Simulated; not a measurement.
**BGeN (quintet): one geometry, many settings**

What do other methods and options give for BGeN (quintet) at this geometry, and how long do they take?

Program: an electronic-structure code, Gaussian basis. Level of theory: the settings change from run to run. These are calculated values, not measurements.

29 further runs of the same task are left out: 8 for a known fault of the program, 9 that didn't finish, 12 set aside as unsound or not needed. Runs told in other sessions of the task aren't counted.

**1. What is computed**

The geometry is a PBE0/def2-TZVP stationary point (not a proven minimum) of the parent state, kept for this charge and spin. No spin-orbit coupling is included. The filled d shell of Ge may be among the frozen orbitals whatever the setting's name suggests.

3 atoms, charge 0, spin multiplicity 5.

Atoms are counted from 1 here; the program's logs count them from 0.

Bond lengths: B1–N2 1.267 Å, N2–Ge3 1.800 Å. Angles: B1–N2–Ge3 180.0°.

**2. NEVPT4(SD)(10,7)/STO-3G**

File in.yaml:

```yaml
crystal:
  periodic: [false, false, false]
  atoms:
    - {symbol: B, position_ang: [0.000000, 0.000000, -1.444600]}
    - {symbol: N, position_ang: [0.000000, 0.000000, -0.177700]}
    - {symbol: Ge, position_ang: [0.000000, 0.000000, 1.622300]}
basis:
  gaussian: {orbitals: STO-3G}
magnetization: {spin_polarized: false, initial_magnetization: 4}
hamiltonian: {pseudopotentials: {relativity: none}}
correlation: {method: fic_nevpt4_sd, electrons: all, active_space: {window: {electrons: 10, orbitals: 7}, states: [{multiplicity: 5, weights: [0.5, 1, 1, 1]}]}}
accuracy: high
```

The run is started by

```
$ dft run in.yaml --threads 1 --pin off --events-out ev --progress --plain --max-ram 2393MiB
```

Log:

```text
Functional definition: HF
  name "HF"
  cite "Fock, Z. Phys. 61, 126 (1930) doi:10.1007/BF01340294"
  parent pbe
  exchange = exact_x
  correlation = 0
404 factors; integrals over basis functions are off by at most 9.5e-9 eV
mean field evaluation 1: about -57947.3425 eV, gradient 1.2e1 eV
mean field evaluation 2: about -57947.4035 eV, gradient 1.2e1 eV
mean field evaluation 4: about -57948.7369 eV, gradient 7.8e0 eV
mean field evaluation 8: about -57949.3429 eV, gradient 1.1e0 eV
mean field evaluation 16: about -57949.3833 eV, gradient 1.8e-2 eV
mean field evaluation 32: about -57948.5325 eV, gradient 9.6e-8 eV
mean field evaluation 64: about -57949.2504 eV, gradient 3.1e0 eV
mean field evaluation 96: about -57949.3868 eV, gradient 1.5e-1 eV
mean field -57951.11585125 eV, -2129.6642268564 hartree, gradient 1.3e-8 eV, S^2 6.000000; 7 other end points of the search recorded, 0 dependent functions left out
reference -57951.11585125 eV, -2129.6642268564 hartree; 24, 20 occupied and 4, 8 virtual orbitals, 404 factors
state -57949.92452005 eV, -2129.6204462423 hartree
state -57948.77626656 eV, -2129.5782487048 hartree
state -57948.74822235 eV, -2129.5772180990 hartree
state -57946.58538522 eV, -2129.4977353005 hartree
state -57949.92452005 eV, -2129.6204462423 hartree; corrected -57955.17368517 eV, -2129.8133495022 hartree
state -57948.77626656 eV, -2129.5782487048 hartree; corrected -57952.55206403 eV, -2129.7170067026 hartree
state -57948.74822235 eV, -2129.5772180990 hartree; corrected -57952.60182627 eV, -2129.7188354311 hartree
state -57946.58538522 eV, -2129.4977353005 hartree; corrected -57950.60976211 eV, -2129.6456284233 hartree
Total energy: -57952.38585571 eV, -2129.7108986595 hartree
```

Wall time 6.5 s (1 thread of Arm Neoverse N1, shared host).

From the report: 12 determinants; active occupations (of the averaged states) 2.00, 1.71, 1.57, 1.43, 1.29, 1.00, 1.00.

**3. HF (UHF)/cc-pVDZ**

File in.yaml:

```yaml
crystal:
  periodic: [false, false, false]
  atoms:
    - {symbol: B, position_ang: [0.000000, 0.000000, -1.444600]}
    - {symbol: N, position_ang: [0.000000, 0.000000, -0.177700]}
    - {symbol: Ge, position_ang: [0.000000, 0.000000, 1.622300]}
basis:
  gaussian: {orbitals: cc-pVDZ}
magnetization: {spin_polarized: true, initial_magnetization: 4}
hamiltonian: {xc: hf}
output: {forces: true, orbitals: {seedname: orbitals}}
```

Launched as before.

Log (excerpt; [...] marks lines left out):

```text
Functional definition: HF
  name "HF"
  cite "Fock, Z. Phys. 61, 126 (1930) doi:10.1007/BF01340294"
  parent pbe
[...]
598 factors; integrals over basis functions are off by at most 1.2e-3 eV
[...]
mean field -58621.92328035 eV, -2154.3159451861 hartree, gradient 1.6e-5 eV, S^2 6.132878; 0 other end points of the search recorded, 0 dependent functions left out
[...]
reference -58621.92328035 eV, -2154.3159451861 hartree; 24, 20 occupied and 31, 35 virtual orbitals, 598 factors
Total energy: -58621.92328035 eV, -2154.3159451861 hartree
Atom 0 at     0.000000     0.000000    -1.444600 Å, force     0.000000    -0.000000     1.510447 eV/Å
Atom 1 at     0.000000     0.000000    -0.177700 Å, force    -0.000000    -0.000000    -0.938760 eV/Å
Atom 2 at     0.000000     0.000000     1.622300 Å, force     0.000000     0.000000    -0.571687 eV/Å
Dipole moment:    -0.000000    -0.000000     0.144921 e Å
```

Run time: 2.9 s. Hardware: 1 thread of Arm Neoverse N1, shared host.

From the report: ⟨S²⟩ of the determinant 6.133 (pure quintet: 6.00).

**4. CASSCF(6,5)/cc-pVDZ**

File in.yaml:

```yaml
crystal:
  periodic: [false, false, false]
  atoms:
    - {symbol: B, position_ang: [0.000000, 0.000000, -1.444600]}
    - {symbol: N, position_ang: [0.000000, 0.000000, -0.177700]}
    - {symbol: Ge, position_ang: [0.000000, 0.000000, 1.622300]}
basis:
  gaussian: {orbitals: cc-pVDZ}
magnetization: {spin_polarized: false, initial_magnetization: 4}
hamiltonian: {pseudopotentials: {relativity: scalar}}
correlation: {active_space: {window: {electrons: 6, orbitals: 5}}}
```

Same command.

Log:

```text
Functional definition: HF
  name "HF"
  cite "Fock, Z. Phys. 61, 126 (1930) doi:10.1007/BF01340294"
  parent pbe
  exchange = exact_x
  correlation = 0
598 factors; integrals over basis functions are off by at most 1.2e-3 eV
mean field evaluation 1: about -59084.5514 eV, gradient 2.9e1 eV
mean field evaluation 2: about -59084.6818 eV, gradient 2.9e1 eV
mean field evaluation 4: about -59088.0493 eV, gradient 4.4e0 eV
mean field evaluation 8: about -59088.2192 eV, gradient 2.4e-1 eV
mean field evaluation 16: about -59083.8848 eV, gradient 2.7e1 eV
mean field evaluation 32: about -59086.0396 eV, gradient 1.6e-3 eV
mean field evaluation 64: about -59087.0352 eV, gradient 1.8e0 eV
mean field -59088.21963254 eV, -2171.4520200619 hartree, gradient 1.3e-6 eV, S^2 6.000000; 6 other end points of the search recorded, 0 dependent functions left out
reference -59088.21963254 eV, -2171.4520200619 hartree; 24, 20 occupied and 31, 35 virtual orbitals, 598 factors
state -59088.21963254 eV, -2171.4520200619 hartree
Total energy: -59088.21963254 eV, -2171.4520200619 hartree
Relativity: scalar
```

It took 9 s on 1 thread of Arm Neoverse N1, shared host.

From the report: 5 determinants; active occupations 2.00, 1.00, 1.00, 1.00, 1.00. With so small a space the active step adds no correlation: the energy is the mean field's.

**5. MRCISD+Q(relaxed)(6,7)/STO-3G**

File in.yaml:

```yaml
crystal:
  periodic: [false, false, false]
  atoms:
    - {symbol: B, position_ang: [0.000000, 0.000000, -1.444600]}
    - {symbol: N, position_ang: [0.000000, 0.000000, -0.177700]}
    - {symbol: Ge, position_ang: [0.000000, 0.000000, 1.622300]}
basis:
  gaussian: {orbitals: STO-3G}
magnetization: {spin_polarized: false, initial_magnetization: 4}
hamiltonian: {pseudopotentials: {relativity: none}}
correlation: {method: fic_mrcisd_q_relaxed, electrons: outside_noble_gas, active_space: {window: {electrons: 6, orbitals: 7}}}
accuracy: high
```

The command is unchanged.

Log (excerpt; [...] marks lines left out):

```text
Functional definition: HF
  name "HF"
  cite "Fock, Z. Phys. 61, 126 (1930) doi:10.1007/BF01340294"
  parent pbe
[...]
404 factors; integrals over basis functions are off by at most 9.5e-9 eV
[...]
mean field -57951.11585125 eV, -2129.6642268564 hartree, gradient 1.3e-8 eV, S^2 6.000000; 7 other end points of the search recorded, 0 dependent functions left out
reference -57951.11585125 eV, -2129.6642268564 hartree; 24, 20 occupied and 4, 8 virtual orbitals, 404 factors
state -57952.03659852 eV, -2129.6980636944 hartree
contracted CI cycle   1: correlation -0.00000000 eV, -0.0000000000 hartree, residual 1.17e1 eV
contracted CI cycle   2: correlation -2.56530374 eV, -0.0942731736 hartree, residual 3.09e0 eV
contracted CI cycle   3: correlation -2.85901230 eV, -0.1050667641 hartree, residual 1.48e0 eV
[...]
contracted CI cycle   9: correlation -2.94106528 eV, -0.1080821555 hartree, residual 4.52e-3 eV
contracted CI cycle  10: correlation -2.94106585 eV, -0.1080821765 hartree, residual 1.95e-3 eV
contracted CI cycle  11: correlation -2.94106596 eV, -0.1080821805 hartree, residual 8.25e-4 eV
contracted CI cycle  12: correlation -2.94106598 eV, -0.1080821812 hartree, residual 3.62e-4 eV
contracted CI cycle  13: correlation -2.94106598 eV, -0.1080821813 hartree, residual 1.32e-4 eV
contracted CI cycle  14: correlation -2.94106598 eV, -0.1080821813 hartree, residual 4.23e-5 eV
contracted CI cycle  15: correlation -2.94106598 eV, -0.1080821813 hartree, residual 1.37e-5 eV
contracted CI cycle  16: correlation -2.94106598 eV, -0.1080821813 hartree, residual 4.71e-6 eV
contracted CI cycle  17: correlation -2.94106598 eV, -0.1080821813 hartree, residual 1.49e-6 eV
state -57952.03659852 eV, -2129.6980636944 hartree; corrected -57955.26767780 eV, -2129.8168036677 hartree
Total energy: -57955.26767780 eV, -2129.8168036677 hartree
```

It took 8.5 s on 1 thread of Arm Neoverse N1, shared host.

From the report: 48 determinants; active occupations 1.92, 1.00, 1.00, 1.00, 1.00, 0.09, 0.00.

**6. CASSCF(6,6)/cc-pVDZ**

File in.yaml:

```yaml
crystal:
  periodic: [false, false, false]
  atoms:
    - {symbol: B, position_ang: [0.000000, 0.000000, -1.444600]}
    - {symbol: N, position_ang: [0.000000, 0.000000, -0.177700]}
    - {symbol: Ge, position_ang: [0.000000, 0.000000, 1.622300]}
basis:
  gaussian: {orbitals: cc-pVDZ}
magnetization: {spin_polarized: false, initial_magnetization: 4}
correlation: {active_space: {window: {electrons: 6, orbitals: 6}}}
output: {forces: true}
```

Launched as before.

Log (excerpt; [...] marks lines left out):

```text
Functional definition: HF
  name "HF"
  cite "Fock, Z. Phys. 61, 126 (1930) doi:10.1007/BF01340294"
  parent pbe
[...]
598 factors; integrals over basis functions are off by at most 1.2e-3 eV
[...]
mean field -58621.65552168 eV, -2154.3061052363 hartree, gradient 2.7e-6 eV, S^2 6.000000; 9 other end points of the search recorded, 0 dependent functions left out
reference -58621.65552168 eV, -2154.3061052363 hartree; 24, 20 occupied and 31, 35 virtual orbitals, 598 factors
state -58622.23852823 eV, -2154.3275303320 hartree
[...]
Total energy: -58622.23852823 eV, -2154.3275303320 hartree
Atom 0 at     0.000000     0.000000    -1.444600 Å, force    -0.000000     0.000000     1.681276 eV/Å
Atom 1 at     0.000000     0.000000    -0.177700 Å, force     0.000000    -0.000000    -1.474740 eV/Å
Atom 2 at     0.000000     0.000000     1.622300 Å, force    -0.000000     0.000000    -0.206537 eV/Å
Dipole moment:     0.000000    -0.000000     0.114200 e Å
```

It took 20 s on 1 thread of Arm Neoverse N1, shared host.

From the report: 36 determinants; active occupations 1.95, 1.00, 1.00, 1.00, 1.00, 0.05.

**7. HF (ROHF)/STO-3G**

Changes to in.yaml since step 6:

```diff
@@ -7,5 +7,5 @@
 basis:
-  gaussian: {orbitals: cc-pVDZ}
+  gaussian: {orbitals: STO-3G, fitting: {mean_field: def2-universal-jkfit}}
 magnetization: {spin_polarized: false, initial_magnetization: 4}
-correlation: {active_space: {window: {electrons: 6, orbitals: 6}}}
-output: {forces: true}
+hamiltonian: {xc: hf}
+output: {orbitals: {seedname: orbitals}}
```

The command is unchanged.

Log (excerpt; [...] marks lines left out):

```text
Functional definition: HF
  name "HF"
  cite "Fock, Z. Phys. 61, 126 (1930) doi:10.1007/BF01340294"
  parent pbe
[...]
418 factors; integrals over basis functions are off by at most 1.6e-2 eV
[...]
mean field -57951.13550038 eV, -2129.6649489486 hartree, gradient 5.4e-6 eV, S^2 6.000000; 5 other end points of the search recorded, 0 dependent functions left out
reference -57951.13550038 eV, -2129.6649489486 hartree; 24, 20 occupied and 4, 8 virtual orbitals, 418 factors
Total energy: -57951.13550038 eV, -2129.6649489486 hartree
```

Wall time 1.6 s (1 thread of Arm Neoverse N1, shared host).

**8. HF (ROHF)/cc-pVDZ**

Changes to in.yaml since step 7:

```diff
@@ -7,5 +7,7 @@
 basis:
-  gaussian: {orbitals: STO-3G, fitting: {mean_field: def2-universal-jkfit}}
+  gaussian: {orbitals: cc-pVDZ}
 magnetization: {spin_polarized: false, initial_magnetization: 4}
 hamiltonian: {xc: hf}
-output: {orbitals: {seedname: orbitals}}
+accuracy: high
+scf: {lower_state_search: off}
+output: {forces: true, orbitals: {seedname: orbitals}}
```

The command is unchanged.

Log (excerpt; [...] marks lines left out):

```text
Functional definition: HF
  name "HF"
  cite "Fock, Z. Phys. 61, 126 (1930) doi:10.1007/BF01340294"
  parent pbe
[...]
1090 factors; integrals over basis functions are off by at most 4.4e-9 eV
[...]
mean field -58621.65569565 eV, -2154.3061116299 hartree, gradient 2.1e-8 eV, S^2 6.000000; 0 other end points of the search recorded, 0 dependent functions left out
[...]
reference -58621.65569565 eV, -2154.3061116299 hartree; 24, 20 occupied and 31, 35 virtual orbitals, 1090 factors
Total energy: -58621.65569565 eV, -2154.3061116299 hartree
Atom 0 at     0.000000     0.000000    -1.444600 Å, force     0.000000     0.000000     2.442600 eV/Å
Atom 1 at     0.000000     0.000000    -0.177700 Å, force    -0.000000    -0.000000    -2.147997 eV/Å
Atom 2 at     0.000000     0.000000     1.622300 Å, force     0.000000     0.000000    -0.294603 eV/Å
Dipole moment:    -0.000000    -0.000000     0.015865 e Å
Checks for a lower state left out: stability, starts, cluster_reference, orbital_swaps, neighbouring_geometries, increment
```

Run time: 3.7 s. Hardware: 1 thread of Arm Neoverse N1, shared host.

**9. BCCD(T) on ROHF/def2-SVP**

File in.yaml:

```yaml
crystal:
  periodic: [false, false, false]
  atoms:
    - {symbol: B, position_ang: [0.000000, 0.000000, -1.444600]}
    - {symbol: N, position_ang: [0.000000, 0.000000, -0.177700]}
    - {symbol: Ge, position_ang: [0.000000, 0.000000, 1.622300]}
basis:
  gaussian: {orbitals: def2-SVP}
magnetization: {spin_polarized: false, initial_magnetization: 4}
correlation: {method: bccd_t, electrons: outside_noble_gas}
```

The command is unchanged.

Log (excerpt; [...] marks lines left out):

```text
Functional definition: HF
  name "HF"
  cite "Fock, Z. Phys. 61, 126 (1930) doi:10.1007/BF01340294"
  parent pbe
[...]
602 factors; integrals over basis functions are off by at most 1.2e-3 eV
[...]
mean field -58613.59490996 eV, -2154.0098832193 hartree, gradient 5.2e-6 eV, S^2 6.000000; 8 other end points of the search recorded, 0 dependent functions left out
[...]
determinant -58613.59490996 eV, -2154.0098832193 hartree, with singles and doubles -58620.88850443 eV, -2154.2779178724 hartree
determinant -58612.20156331 eV, -2153.9586786746 hartree, with singles and doubles -58619.41330795 eV, -2154.2237054018 hartree
determinant -58611.35195307 eV, -2153.9274560741 hartree, with singles and doubles -58617.98765084 eV, -2154.1713134691 hartree
determinant -58611.25971748 eV, -2153.9240664786 hartree, with singles and doubles -58618.01216132 eV, -2154.1722142129 hartree
determinant -58610.53873462 eV, -2153.8975708474 hartree, with singles and doubles -58617.15133038 eV, -2154.1405792593 hartree
16 core orbitals not correlated: weight in the atoms' cores, before any rotation towards them, 0.998 or more for the frozen orbitals, at most 0.001 for the correlated occupied ones
reference -58613.59490996 eV, -2154.0098832193 hartree; 8, 4 occupied and 36, 40 virtual orbitals, 602 factors
second order -6.83935140 eV of doubles, -0.06425946 eV of singles
cycle   1  -7.25408449 eV  change    4.0e-2 eV  update   2.4e-2
[...]
cycle  11  -7.26762681 eV  change    1.7e-6 eV  update   3.8e-6
perturbative correction -0.36025110 eV, -0.0132389839 hartree
Total energy: -58621.22278787 eV, -2154.2902025624 hartree
```

Run time: 17 s. Hardware: 1 thread of Arm Neoverse N1, shared host.

From the report: correlation -7.6279 eV; largest double amplitude 0.06.

**10. CCSD on UHF/cc-pVDZ**

File in.yaml:

```yaml
crystal:
  periodic: [false, false, false]
  atoms:
    - {symbol: B, position_ang: [0.000000, 0.000000, -1.444600]}
    - {symbol: N, position_ang: [0.000000, 0.000000, -0.177700]}
    - {symbol: Ge, position_ang: [0.000000, 0.000000, 1.622300]}
basis:
  gaussian: {orbitals: cc-pVDZ}
magnetization: {spin_polarized: true, initial_magnetization: 4}
correlation: {method: ccsd, electrons: outside_noble_gas}
accuracy: high
scf: {lower_state_search: light}
output: {forces: true}
```

Same command.

Log (excerpt; [...] marks lines left out):

```text
Functional definition: HF
  name "HF"
  cite "Fock, Z. Phys. 61, 126 (1930) doi:10.1007/BF01340294"
  parent pbe
[...]
1090 factors; integrals over basis functions are off by at most 4.4e-9 eV
[...]
mean field -58621.92345466 eV, -2154.3159515918 hartree, gradient 2.3e-8 eV, S^2 6.132879; 12 other end points of the search recorded, 0 dependent functions left out
determinant -58621.92345466 eV, -2154.3159515918 hartree, with singles and doubles -58628.99282647 eV, -2154.5757462140 hartree
determinant -58620.69822369 eV, -2154.2709251842 hartree, with singles and doubles -58627.61202424 eV, -2154.5250026680 hartree
determinant -58619.74392989 eV, -2154.2358555337 hartree, with singles and doubles -58626.13201228 eV, -2154.4706132318 hartree
determinant -58619.59771761 eV, -2154.2304823319 hartree, with singles and doubles -58626.37144807 eV, -2154.4794123348 hartree
determinant -58618.91113558 eV, -2154.2052509075 hartree, with singles and doubles -58625.29925353 eV, -2154.4400099123 hartree
16 core orbitals not correlated: weight in the atoms' cores, before any rotation towards them, 0.997 or more for the frozen orbitals, at most 0.002 for the correlated occupied ones
reference -58621.92345466 eV, -2154.3159515918 hartree; 8, 4 occupied and 31, 35 virtual orbitals, 1090 factors
second order -6.62080009 eV of doubles, -0.00000000 eV of singles
cycle   1  -7.06964699 eV  change   -2.8e-4 eV  update   1.8e-3
[...]
cycle  21  -7.07135279 eV  change   4.7e-10 eV  update  4.9e-10
[...]
Total energy: -58628.99480745 eV, -2154.5758190138 hartree
Atom 0 at     0.000000     0.000000    -1.444600 Å, force     0.000000     0.000000    -0.109715 eV/Å
Atom 1 at     0.000000     0.000000    -0.177700 Å, force    -0.000000    -0.000000    -0.031037 eV/Å
Atom 2 at     0.000000     0.000000     1.622300 Å, force     0.000000     0.000000     0.140752 eV/Å
Dipole moment:     0.000000     0.000000     0.172942 e Å
```

It took 46 s on 1 thread of Arm Neoverse N1, shared host.

From the report: ⟨S²⟩ of the determinant 6.133 (pure quintet: 6.00); correlation -7.0714 eV; T1 0.031; largest double amplitude 0.06.

**11. All runs side by side**

```tsv
level	correlated	functions	energy (eV)	time
NEVPT4(SD)(10,7)/STO-3G (mean of several states)	all	28	-57952.3859	6.5 s
HF (UHF)/cc-pVDZ		55	-58621.9233	2.9 s
CASSCF(6,5)/cc-pVDZ (relativity set)		55	-59088.2196	9 s
MRCISD+Q(relaxed)(6,7)/STO-3G	outside noble gas	28	-57955.2677	8.5 s
CASSCF(6,6)/cc-pVDZ		55	-58622.2385	20 s
HF (ROHF)/STO-3G		28	-57951.1355	1.6 s
HF (ROHF)/cc-pVDZ		55	-58621.6557	3.7 s
BCCD(T) on ROHF/def2-SVP	outside noble gas	60	-58621.2228	17 s
CCSD on UHF/cc-pVDZ	outside noble gas	55	-58628.9948	46 s
```

**12. Outcome**

```
quantity                      value
    runs                          9
quickest    HF (ROHF)/STO-3G, 1.6 s
 slowest  CCSD on UHF/cc-pVDZ, 46 s
```

What this shows: Total energies in different bases, with other cores or another treatment of relativity can't be set against each other. «valence» and «outside noble gas» are the program's key words; the logs give how many orbitals each freezes, and for Ga to Kr the 3d shell needn't follow the word's plain sense. CCSD on UHF/cc-pVDZ took 29 times as long as HF (ROHF)/STO-3G; the jobs differ in more than the method.
